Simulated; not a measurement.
**NaEuS2 under changes of volume**

One of the cells (23.877 Å³/atom); the others are scaled copies at fixed shape and fractional positions:

```xyz
4
Lattice="2.0581 1.1882 6.5091 -2.0581 1.1882 6.5091 0.0000 -2.3765 6.5091" Properties=species:S:1:pos:R:3 pbc="T T T"
Eu    0.0000    0.0000    0.0000
S     0.0000    0.0000    4.9896
S     0.0000    0.0000   14.5376
Na    0.0000    0.0000    9.7636
```

The cell comes from a database or a generator and needn't be the stable form of this composition.

| Quantity | Value |
| --- | --- |
| Program | unnamed code |
| Functional | PBE |
| Potentials or basis | built-in PAW |
| Cutoff | 420 eV (not typed: the program's choice for these potentials) |
| k mesh | 8 × 8 × 8 |
| Occupations | fermi-dirac, width 0.05 eV |
| Spin | collinear spin, ferromagnetic start |
| Starting moments | [7.0, 0.0, 0.0, 0.0] μB |

```tsv
volume (Å³/atom)	energy over the lowest point (meV/atom)	pressure (GPa)	largest force (eV/Å)
22.445	15.38	3.6	0.191
22.922	6.75	2.3	0.094
23.400	?	?	?
23.877	0.00	0.1	0.079
24.355	1.17	-0.8	0.155
24.832	4.97	-1.7	0.226
25.310	11.12	-2.4	0.291
```

**Question.** What does the run at 23.400 Å³/atom give?

**Answer.** Energy over the lowest point 1.75 meV/atom; pressure 1.1 GPa; largest force 0.004 eV/Å.

Worked out: A Birch-Murnaghan fit of order 3 (a polynomial in V^(-2/3)) to the other rows has its minimum at 23.92 Å³/atom with B0 = V·E''(V) = 49 GPa and B' = 4.4 at fixed shape and positions, which overstates the stiffness. It gives 1.74 meV/atom at 23.400 Å³/atom, against the run's 1.75, and -dE/dV = 1.1 GPa, against 1.1.

Energies are extrapolated to zero smearing.

Caveats: a cell with one magnetic atom can't hold antiferromagnetic order, which such compounds often take; without U or exact exchange the f levels are misplaced, which can shift volumes.

Time and hardware: 7 timed runs behind this (PBE single point; inputs of 4 atoms) needed 15 to 19 s of wall time each (median 17 s), on 2 threads of Arm Neoverse V1. Launch command: `dft run input.yaml --threads 2 --pin off --max-ram 5120MiB --backend cpu --events-out ev --progress --plain --runs-dir out`. The hosts were shared with other jobs. The program was a development build.
